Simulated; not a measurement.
# PdPt2: a trial structure relaxed

Where does this trial cell of PdPt2 go when cell and atoms are let free?

Program: an electronic-structure code. Level of theory: DFT PBE, scalar-relativistic, plane waves, PAW. These are calculated values, not measurements.

**1. The starting structure**

It takes space group P4/mmm (No. 123, tetragonal). Conventional cell: a = 3.245 Å, b = 3.245 Å, c = 18.000 Å, α = 90.00°, β = 90.00°, γ = 90.00°. Around Pd (site symmetry 4/mmm) lie 8 Pt at 2.84 Å and 4 Pd at 3.25 Å. Around Pt (site symmetry 4mm) lie 4 Pd at 2.84 Å and 5 Pt at 3.25 to 3.36 Å.

Coordinates:

```
Pd Pt
1.0
     3.24508    0.00000    0.00000
     0.00000    3.24508    0.00000
     0.00000    0.00000   18.00000
Pd Pt
1 2
Direct
  0.50000 0.50000 0.50000
  0.00000 0.00000 0.59331
  0.00000 0.00000 0.40669
```

The cell is invented: species swapped into a sheet modelled on a layer of Bi2Pd, with Pt on the Bi sites. Its size is a rough estimate.

Only a and b are periodic; c spans vacuum, so the box's volume, pressure and space group aren't properties of the sheet.

**2. Probe: one point on a coarse mesh**

Contents of input.yaml:

```yaml
crystal:
  lattice:
    - [3.2450757, 0.0, 0.0]
    - [0.0, 3.2450757, 0.0]
    - [0.0, 0.0, 18.0]
  atoms:
    - { symbol: Pd, position: [0.5, 0.5, 0.5] }
    - { symbol: Pt, position: [0.0, 0.0, 0.59330644] }
    - { symbol: Pt, position: [0.0, 0.0, 0.40669356] }
  periodic: [true, true, false]
basis:
  ecutwfc: 420
kpoints:
  mp_grid: { grid: [6, 6, 1] }
hamiltonian:
  xc: pbe
scf:
  occupations: { method: gaussian, width: 0.1 }
  lower_state_search: "off"
output:
  forces: true
  stress: true
  eigenvalues: true
```

The run is started by

```sh
dft run input.yaml --threads 1 --pin off --max-ram 2560MiB --backend cpu --events-out ev --progress --plain --runs-dir out
```

The log of the run, cut to the lines that bear on the results:

```text
Warning: crystal.periodic: the lattice vector that does not repeat stood 0.000° off the slab's normal, 18.000 Å along it as the deck builds it. The run solves the slab on a vector along the normal, 30.518 Å long, with every atom where it was (on the deck's vector they left 14.64 Å outside [...]
Warning: RAYON_NUM_THREADS=1 ignored (pool sized by the plan → 1); use --threads N
[...]
Pseudopotentials: kind: paw
Pseudopotential: Pd, paw, valence charge 18, recommended cutoff 420 eV (normal), Pd.paw
Pseudopotential: Pt, paw, valence charge 18, recommended cutoff 420 eV (normal), Pt.paw
Functional definition: PBE
[...]
Crystal: 3 atoms, lattice volume = 321.371 Å³
Basis set: ecut = 420 eV, 6349 PW (Γ), exchange–correlation on 48×48×432 points (8 copies of the dense FFT grid, shifted against one another)
Bands: 33, of which v1, the nominal top of the filled ones, is band 27 counted from 1 (26 counted from 0)
Symmetry: 16 space group operations
Space group: P4/mmm (ITA 123), of the structure as read, at distance tolerance 6.8e-5 Å
k-points: 10 of 36
[...]
SCF iter   1: F=—  HF=-32015.374391 eV  |F-HF|=—  |Δ(HF+E_count)|=         —  Δρ=5.92e-3  dr2=1.49e-1  ethr=1.77e-3  ⟨swp⟩=12.9  Hψ=2266  notcnv=0
[...]
SCF iter  10: F=-32015.362958 eV  HF=-32015.362958 eV  |F-HF|=2.53e-8  |Δ(HF+E_count)|=   1.04e-7  Δρ=1.53e-6  dr2=8.14e-9  ethr=1.85e-10  ⟨swp⟩=15.4  Hψ=1842  notcnv=0
[...]
SCF converged after 10 iterations
Free energy (F): -32015.362958 eV
[...]
E sigma→0 (E₀):  -32015.334402 eV
Entropy (-TS):   -0.057113 eV (-19.038 meV/atom)
Fermi energy:    -5.566318 eV
[...]
--- Forces (eV/Å), atoms counted from 1 ---
  atom   1  Pd    -0.00000000    -0.00000000     0.00000000
  atom   2  Pt    -0.00000000     0.00000000    -1.29537859
  atom   3  Pt     0.00000000     0.00000000     1.29537859
[...]
--- 2D stress c σ (N/m, compression-positive) ---
      -14.265524      -0.000000       0.000000
       -0.000000     -14.265524       0.000000
        0.000000       0.000000       0.000000
  P = ½ c Tr σ = -14.2655 N/m
--- Band table (eV; the first three rows and the last of 10) ---
[...]
  ° read free of the cell's end (the report's vacuum.weakly_bound_levels)
```

Run time: 15 s. Hardware: 1 thread of Arm Neoverse N1, shared host; peak memory 0.5 GiB.

From the probe: largest force 1.30 eV/Å, gap on this mesh none (metal). A cheap, loose relaxation comes first.

**3. Rough relaxation on the coarse mesh**

input.yaml, as its differences from that of step 2:

```diff
@@ -23 +23,6 @@
   eigenvalues: true
+relax:
+  adjacent_minimum: "off"
+  f_tol: 0.04
+  max_steps: 70
+  cell: { stress_2d_tol: 0.16 }
```

The run is started by

```sh
dft run input.yaml --threads 1 --pin off --max-ram 2560MiB --backend cpu --events-out ev --progress --plain --runs-dir out
```

The log of the run:

```text
Warning: crystal.periodic: the lattice vector that does not repeat stood 0.000° off the slab's normal, 18.000 Å along it as the deck builds it. The run solves the slab on a vector along the normal, 30.518 Å long, with every atom where it was (on the deck's vector they left 14.64 Å outside them, and the widest stretch free of ions among them is 1.68 Å). A fractional position that the run reports is one of the run's cell, which starts as this one, and not of the deck's: it goes into a deck with that cell's vectors. The slab on that cell runs as it stands in a deck that lists each atom with its symbol and moment, types crystal.periodic and leaves out crystal.checkpoint, crystal.saddle_side, crystal.structure_sha256, crystal.space_group, crystal.setting, crystal.reduce_to_primitive, crystal.supercell, crystal.defects and each atom's wyckoff. Where those keys changed the vectors of the plane, lay the indices of each lattice_plane and lattice_line anew on these rows. Along the normal they count this vector already. An outside_sphere can name other atoms there (type this run's as sites). In the order of the run's atom list the slab is: crystal.lattice: [[3.2450757, 0.0, 0.0], [0.0, 3.2450757, 0.0], [0.0, 0.0, 30.51806368]]; position: [0.5, 0.5, 0.2949073078282535]; position: [0.0, 0.0, 0.3499408098751304]; position: [0.0, 0.0, 0.23987380578137654];
Warning: RAYON_NUM_THREADS=1 ignored (pool sized by the plan → 1); use --threads N
crystal.periodic: the lattice vector that does not repeat stood 0.000° off the slab's normal, 18.000 Å along it as the deck builds it. The run solves the slab on a vector along the normal, 30.518 Å long, with every atom where it was (on the deck's vector they left 14.64 Å outside them, and the widest stretch free of ions among them is 1.68 Å). A fractional position that the run reports is one of the run's cell, which starts as this one, and not of the deck's: it goes into a deck with that cell's vectors. The slab on that cell runs as it stands in a deck that lists each atom with its symbol and moment, types crystal.periodic and leaves out crystal.checkpoint, crystal.saddle_side, crystal.structure_sha256, crystal.space_group, crystal.setting, crystal.reduce_to_primitive, crystal.supercell, crystal.defects and each atom's wyckoff. Where those keys changed the vectors of the plane, lay the indices of each lattice_plane and lattice_line anew on these rows. Along the normal they count this vector already. An outside_sphere can name other atoms there (type this run's as sites). In the order of the run's atom list the slab is: crystal.lattice: [[3.2450757, 0.0, 0.0], [0.0, 3.2450757, 0.0], [0.0, 0.0, 30.51806368]]; position: [0.5, 0.5, 0.2949073078282535]; position: [0.0, 0.0, 0.3499408098751304]; position: [0.0, 0.0, 0.23987380578137654];
Engine: dft, aarch64-unknown-linux-gnu
Pseudopotentials: kind: paw
Pseudopotential: Pd, paw, valence charge 18, recommended cutoff 420 eV (normal), Pd.paw
Pseudopotential: Pt, paw, valence charge 18, recommended cutoff 420 eV (normal), Pt.paw
Functional definition: PBE
  parameter kappa = 0.804
  parameter beta = 0.06672455060314922
  exchange = pbe_x(kappa = kappa, mu = beta*pi^2/3)
  correlation = pbe_c(beta = beta)
Crystal: 3 atoms, lattice volume = 321.371 Å³
Basis set: ecut = 420 eV, 6349 PW (Γ), exchange–correlation on 48×48×432 points (8 copies of the dense FFT grid, shifted against one another)
Bands: 33, of which v1, the nominal top of the filled ones, is band 27 counted from 1 (26 counted from 0)
Symmetry: 16 space group operations
Space group: P4/mmm (ITA 123), of the structure as read, at distance tolerance 6.8e-5 Å
k-points: 10 of 36
Non-local potential: Pd, projectors of the file, l = 0: 2, l = 1: 2, l = 2: 2, l = 3: 1
Non-local potential: Pt, projectors of the file, l = 0: 3, l = 1: 2, l = 2: 2, l = 3: 1
PAW form: soft (Blöchl's): semilocal exchange-correlation on the pseudo side does not see the compensation charge
PAW one-centre angular grid: Pd, 590 points (default); XC on 64 Gauss nodes
PAW one-centre angular grid: Pt, 590 points (default); XC on 64 Gauss nodes
Initial density: superposition of atomic densities (neutral atoms: chi_scale 0, normalization atom), corrected by the library's trained network
Initial wavefunctions: pseudopotential atomic-orbital guess
Functional: x = pbe(κ = 0.804, μ = 0.2195149727645171), c = pbe(β = 0.06672455060314922)
SCF iter   1: F=—  HF=-32015.374390 eV  |F-HF|=—  |Δ(HF+E_count)|=         —  Δρ=5.92e-3  dr2=1.49e-1  ethr=1.77e-3  ⟨swp⟩=12.9  Hψ=2266  notcnv=0
preconditioner: auto → LDOS  [metal: Δε(μ)=0.051 eV  Ē_g=5.650 eV  σ=0.100 eV  W_gap=0.27  n_scr=38 (ndim 8)  ℏωp=11.3 eV  f_vac=0.765  D(μ)=10.59/eV (n_scr^D=82)  β→1.0]
SCF iter   2: F=—  HF=-32015.375608 eV  |F-HF|=—  |Δ(HF+E_count)|=   1.22e-3  Δρ=5.84e-3  dr2=9.96e-2  ethr=2.76e-4  ⟨swp⟩=3.3  Hψ=733  notcnv=0  defer=7
SCF iter   3: F=—  HF=-32015.362280 eV  |F-HF|=—  |Δ(HF+E_count)|=   1.33e-2  Δρ=2.21e-3  dr2=3.39e-2  ethr=1.84e-4  ⟨swp⟩=2.1  Hψ=471  notcnv=0  defer=7
SCF iter   4: F=—  HF=-32015.362224 eV  |F-HF|=—  |Δ(HF+E_count)|=   5.61e-5  Δρ=1.41e-3  dr2=1.22e-2  ethr=6.28e-5  ⟨swp⟩=1.7  Hψ=390  notcnv=0  defer=7
SCF iter   5: F=—  HF=-32015.362583 eV  |F-HF|=—  |Δ(HF+E_count)|=   3.60e-4  Δρ=3.00e-4  dr2=4.36e-4  ethr=2.27e-5  ⟨swp⟩=2.4  Hψ=460  notcnv=0  defer=7
SCF iter   6: F=—  HF=-32015.362757 eV  |F-HF|=—  |Δ(HF+E_count)|=   1.74e-4  Δρ=1.11e-4  dr2=1.42e-4  ethr=8.07e-7  ⟨swp⟩=3.0  Hψ=622  notcnv=0  defer=7
SCF iter   7: F=—  HF=-32015.362753 eV  |F-HF|=—  |Δ(HF+E_count)|=   4.27e-6  Δρ=5.17e-5  dr2=1.64e-5  ethr=2.62e-7  ⟨swp⟩=3.0  Hψ=559  notcnv=0  defer=7
SCF iter   8: F=—  HF=-32015.362958 eV  |F-HF|=—  |Δ(HF+E_count)|=   2.05e-4  Δρ=1.97e-5  dr2=2.33e-6  ethr=3.03e-8  ⟨swp⟩=2.4  Hψ=519  notcnv=0  defer=7
SCF iter   9: F=—  HF=-32015.362958 eV  |F-HF|=—  |Δ(HF+E_count)|=   1.63e-7  Δρ=4.85e-6  dr2=1.38e-7  ethr=4.32e-9  ⟨swp⟩=3.0  Hψ=576  notcnv=0  defer=7
iter 10 did not close the SCF: its close was put off until two iterations running show no level that it waits for move by more than its bar (scf_convergence_deferred on its scf_iter line)
SCF iter  10: F=-32015.362958 eV  HF=-32015.362958 eV  |F-HF|=2.50e-8  |Δ(HF+E_count)|=   1.03e-7  Δρ=1.51e-6  dr2=8.19e-9  ethr=1.85e-10  ⟨swp⟩=15.3  Hψ=1843  notcnv=0
iter 11 did not close the SCF: its close was put off until two iterations running show no level that it waits for move by more than its bar (scf_convergence_deferred on its scf_iter line)
SCF iter  11: F=-32015.362958 eV  HF=-32015.362958 eV  |F-HF|=1.41e-9  |Δ(HF+E_count)|=   2.75e-8  Δρ=6.86e-7  dr2=8.84e-10  ethr=1.52e-11  ⟨swp⟩=4.1  Hψ=1194  notcnv=0
SCF iter  12: F=-32015.362958 eV  HF=-32015.362958 eV  |F-HF|=9.06e-10  |Δ(HF+E_count)|=   1.10e-9  Δρ=1.07e-7  dr2=4.17e-11  ethr=1.64e-12  ⟨swp⟩=3.2  Hψ=1164  notcnv=0
SCF 1 converged in 12 iterations: F = -32015.362958 eV  dr2 = 4.17e-11
relax step   1: F+E_penalty+E_count = -32015.36295810 eV  Δ(F+E_penalty+E_count) = +0.000e0 eV  max|allowed force component| = 1.295e0 eV/Å  Δτ_max = 0.0000 Å  P = -14.266 N/m  Ω = 321.371 Å³  fix = [c, alpha, beta]  reactions: c -0.000 N/m  (12 SCF iters, dr2 threshold 1.00e-7 eV, accepted)
[... from here on, the SCF cycles and remarks between the steps are left out ...]
relax step   2: F+E_penalty+E_count = -32016.11148308 eV  Δ(F+E_penalty+E_count) = -7.485e-1 eV  max|allowed force component| = 7.876e-1 eV/Å  Δτ_max = 0.1953 Å  P = -3.969 N/m  Ω = 293.676 Å³  energy of the carried Pulay correction = +1.638e-3 eV  fix = [c, alpha, beta]  reactions: c -0.000 N/m  (12 SCF iters, dr2 threshold 3.00e-7 eV, accepted)
relax step   3: F+E_penalty+E_count = -32016.69023490 eV  Δ(F+E_penalty+E_count) = -5.788e-1 eV  max|allowed force component| = 6.618e-1 eV/Å  Δτ_max = 0.1856 Å  P = -5.542 N/m  Ω = 264.849 Å³  energy of the carried Pulay correction = +3.509e-3 eV  fix = [c, alpha, beta]  reactions: c -0.000 N/m  (12 SCF iters, dr2 threshold 3.00e-7 eV, accepted)
relax step   4: F+E_penalty+E_count = -32017.14885403 eV  Δ(F+E_penalty+E_count) = -4.586e-1 eV  max|allowed force component| = 5.309e-1 eV/Å  Δτ_max = 0.1716 Å  P = -1.946 N/m  Ω = 237.163 Å³  energy of the carried Pulay correction = +5.488e-3 eV  fix = [c, alpha, beta]  reactions: c -0.000 N/m  (12 SCF iters, dr2 threshold 3.00e-7 eV, accepted)
relax step   5: F+E_penalty+E_count = -32017.26723363 eV  Δ(F+E_penalty+E_count) = -1.184e-1 eV  max|allowed force component| = 7.062e-2 eV/Å  Δτ_max = 0.1940 Å  P = +2.694 N/m  Ω = 216.876 Å³  energy of the carried Pulay correction = +7.067e-3 eV  fix = [c, alpha, beta]  reactions: c +0.000 N/m  (11 SCF iters, dr2 threshold 3.00e-7 eV, accepted)
relax step   6: F+E_penalty+E_count = -32017.27433816 eV  Δ(F+E_penalty+E_count) = -7.105e-3 eV  max|allowed force component| = 7.377e-2 eV/Å  Δτ_max = 0.0204 Å  P = -1.394 N/m  Ω = 223.448 Å³  energy of the carried Pulay correction = +6.543e-3 eV  fix = [c, alpha, beta]  reactions: c -0.000 N/m  (9 SCF iters, dr2 threshold 3.00e-7 eV, accepted)
relax step   7: F+E_penalty+E_count = -32017.27741474 eV  Δ(F+E_penalty+E_count) = -3.077e-3 eV  max|allowed force component| = 3.997e-3 eV/Å  Δτ_max = 0.0005 Å  P = -0.042 N/m  Ω = 221.462 Å³  energy of the carried Pulay correction = +6.700e-3 eV  fix = [c, alpha, beta]  reactions: c -0.000 N/m  (7 SCF iters, dr2 threshold 3.00e-7 eV, accepted)
relax step   8: F+E_penalty+E_count = -32017.27166169 eV  Δ(F+E_penalty+E_count) = +5.753e-3 eV  max|allowed force component| = 5.378e-3 eV/Å  Δτ_max = 0.0000 Å  P = -0.054 N/m  Ω = 221.462 Å³  fix = [c, alpha, beta]  reactions: c -0.000 N/m  stress off target by 5.39e-2 N/m on what of the cell is left free  SCF on the basis re-selected at this cell (its energy is not comparable with the rows above)  (9 SCF iters)
basis re-selected at this cell: Δ(F+E_penalty+E_count) = +5.753e-3 eV, ΔP = -0.012 N/m vs the last step (what re-selecting the basis moved, of the pressure what is left beyond the Pulay correction that the steps carried, after the strain that the cell walked since its last selection, with what the two solves' SCF thresholds leave and, on support functions, any second-order correction that the steps lacked; it is no measure of the basis error at this ecutwfc). The dense FFT grid was sized anew with the basis: this SCF ran on 20×20×216 points, the steps before it on 24×24×216, so part of this shift can come from that change (see relax.cell in the input reference). This SCF's stress stands 5.39e-2 N/m from its target on what of the cell is left free (relax.cell.stress_2d_tol is 1.60e-1 N/m) and its largest allowed force component is 5.38e-3 eV/Å (relax.f_tol is 4.00e-2 eV/Å): within both
SCF converged after 9 iterations
Free energy (F): -32017.271662 eV
Harris-Foulkes:  -32017.271662 eV  (|F-HF|=6.55e-10)
Internal energy: -32017.222243 eV  (E = F + TS)
E sigma→0 (E₀):  -32017.246952 eV
Entropy (-TS):   -0.049419 eV (-16.473 meV/atom)
Fermi energy:    -5.774141 eV
--- Per-component energies (eV) ---
  E_band       = -1875.794763
  E_kinetic    = 1786.817869
  E_local      = -211343.490521  (includes V_loc(G=0)·N_el)
  E_nonlocal   = 618.335955
  E_hartree    = 104392.060706
  E_xc         = -689.960832
  E_vxc        = -814.058006  (∫ρ·V_xc dr)
  E_paw        = -22658.762192  (= ΣΔE_a)
  E_vpaw       = -907.525040  (= ΣTr[D̂ρ^β])
  E_aug_tail   = 0.000603  (compensation charges beyond the density's cutoff)
  E_ewald      = 95877.776169
  E_smearing   = -0.049419  (= −TS)
  E_closure    = 0.000000  (closes the sum)
  Σ components = -32017.271662   (vs F -32017.271662, Δ=0.00e0)
--- Forces (eV/Å), atoms counted from 1 ---
  atom   1  Pd     0.00000000    -0.00000000     0.00000000
  atom   2  Pt    -0.00000000    -0.00000000     0.00537842
  atom   3  Pt     0.00000000     0.00000000    -0.00537842
  max |Σ_I F_I| component: 8.67e-19 eV/Å
--- 2D stress c σ (N/m, compression-positive) ---
       -0.053853      -0.000000      -0.000000
       -0.000000      -0.053853      -0.000000
       -0.000000      -0.000000      -0.000000
  P = ½ c Tr σ = -0.0539 N/m
--- Band table (eV; the first three rows and the last of 10) ---
  k-point 0: bands = ["-103.4947", "-103.4946", "-90.1064", "-57.6207", "-57.6108", "-57.6108", "-57.6095", "-57.6095", "-57.6090", "-55.8945", "-55.6565", "-55.6565", "-13.5299", "-12.3304", "-11.4236", "-11.1892", "-10.6328", "-9.5567", "-8.2253", "-8.2253", "-8.1150", "-7.7417", "-6.6014", "-6.5963", "-6.5963", "-5.8301", "-5.5478", "-5.5478", "-5.5333", "-5.3679", "-3.8456", "-0.1607", "0.0072"]
[... 3 lines left out ...]
  ° read free of the cell's end (the report's vacuum.weakly_bound_levels)
--- Relaxed structure (7 steps of the walk, 7 accepted, 1 SCFs on fresh bases) ---
  F+E_penalty+E_count = -32017.27166169 eV   max|allowed force component| = 5.378e-3 eV/Å   (the final SCF, on the basis selected at the relaxed cell)
  cell:  # Å, volume = 221.4618 Å³
    - [2.6938348442584608, -1.876170717557684e-33, -3.626984739088327e-113]
    - [-1.876170717557684e-33, 2.6938348442584608, -5.078586027462246e-112]
    - [-3.410969772874197e-112, -4.776116988286314e-111, 30.51806368]
  atoms:
    - { symbol: Pd, position: [0.5, 0.5, 0.2949073078282534] }
    - { symbol: Pt, position: [5.540814221186756e-33, -5.619685819192676e-34, 0.3609505928347795] }
    - { symbol: Pt, position: [5.0326357840358403e-33, -6.213178890675489e-34, 0.22886402282172727] }
```

Run time: 2.5 min. Hardware: 1 thread of Arm Neoverse N1, shared host; peak memory 0.53 GiB.

The steps of the relaxation:

```
step  energy from step 1 (eV/cell)  largest force component (eV/Å)  area (Å²)
   1                        0.0000                          1.2954     10.531
   2                       -0.7485                          0.7876      9.623
   3                       -1.3273                          0.6618      8.678
   4                       -1.7859                          0.5309      7.771
   5                       -1.9043                          0.0706      7.106
   6                       -1.9114                          0.0738      7.322
   7                       -1.9145                          0.0040      7.257
   8                       -1.9087                          0.0054      7.257
```

Step 1 is the start. The plane-wave basis is chosen anew at step 8, where the geometry repeats and the energy can jump. The program itself set the box along c to 30.5 Å, to cut off the images.

```
                                                 before            after
                                 a (Å)            3.245            2.694
                                 b (Å)            3.245            2.694
                                 γ (°)             90.0             90.0
                        area (Å²/atom)             3.51             2.42
thickness between outermost nuclei (Å)             3.36             4.03
                 shortest distance (Å)            2.844            2.694
                           layer group  p4/mmm (No. 61)  p4/mmm (No. 61)
```

**4. Spin check on a coarse mesh**

Contents of input.yaml:

```yaml
crystal:
  lattice:
    - [2.6938348443, 0.0, 0.0]
    - [0.0, 2.6938348443, 0.0]
    - [0.0, 0.0, 30.51806368]
  atoms:
    - { symbol: Pd, position: [0.5, 0.5, 0.2949073078], spin: 1.0 }
    - { symbol: Pt, position: [0.0, 0.0, 0.3609505928] }
    - { symbol: Pt, position: [0.0, 0.0, 0.2288640228] }
  periodic: [true, true, false]
basis:
  ecutwfc: 420
kpoints:
  mp_grid: { grid: [6, 6, 1] }
hamiltonian:
  xc: pbe
scf:
  occupations: { method: gaussian, width: 0.1 }
  lower_state_search: "off"
output:
  forces: true
  stress: true
  eigenvalues: true
  populations: true
magnetization:
  spin_polarized: true
```

The run is started by

```sh
dft run input.yaml --threads 1 --pin off --max-ram 2560MiB --backend cpu --events-out ev --progress --plain --runs-dir out
```

The log of the run, cut to the lines that bear on the results:

```text
[...]
SCF converged after 19 iterations
Magnetization: 0.8603 μB (27.4302 up, 26.5698 down)
Absolute magnetization: 0.8945 μB (∫|ρ↑−ρ↓|, with the PAW one-centre terms)
Spin contamination: 0.0025 ħ² per cell (⟨S²⟩ above its minimum at these occupations)
Per-site moments (μB) at R_I (Å): [(0.2760297877222586, 1.11120687327375), (0.2837030318574449, 1.11120687327375), (0.2837030318574454, 1.11120687327375)]
Free energy (F): -32017.280868 eV
[...]
E sigma→0 (E₀):  -32017.268703 eV
Entropy (-TS):   -0.024331 eV (-8.110 meV/atom)
Fermi energy:    -5.742391 eV
[...]
--- Forces (eV/Å), atoms counted from 1 ---
  atom   1  Pd     0.00000000     0.00000000     0.00000000
  atom   2  Pt     0.00000000     0.00000000    -0.00442872
  atom   3  Pt     0.00000000     0.00000000     0.00442872
[...]
--- 2D stress c σ (N/m, compression-positive) ---
        0.109506       0.000000       0.000000
        0.000000       0.109506       0.000000
        0.000000       0.000000       0.000000
  P = ½ c Tr σ = 0.1095 N/m
--- Band table (eV; the first three rows and the last of 20) ---
[...]
--- Löwdin populations: 3 sites ---
  site symbol       q [e]    m [muB]
     0     Pd     17.2262     0.2696
     1     Pt     18.1134     0.3007
     2     Pt     18.1134     0.3007
  spilling = 0.010130 (of n_electrons = 54.000000)
```

Run time: 41 s. Hardware: 1 thread of Arm Neoverse N1, shared host; peak memory 0.51 GiB.

Site by site:

```
atom  moment in the atom's sphere (μB)  Löwdin electrons
 Pd1                              0.28             17.23
 Pt2                              0.28             18.11
 Pt3                              0.28             18.11
```

The Löwdin counts miss 0.55 of the 54 electrons, which the atomic orbitals do not span, so they are no charges.

The same cell is solved with trial moments on Pd. The largest site moment that stays is 0.28 μB and the cell's total 0.86 μB. The workflow keeps spin only above 0.25 μB on a site, so spin is kept from here on.

[end of part 1 of 2]
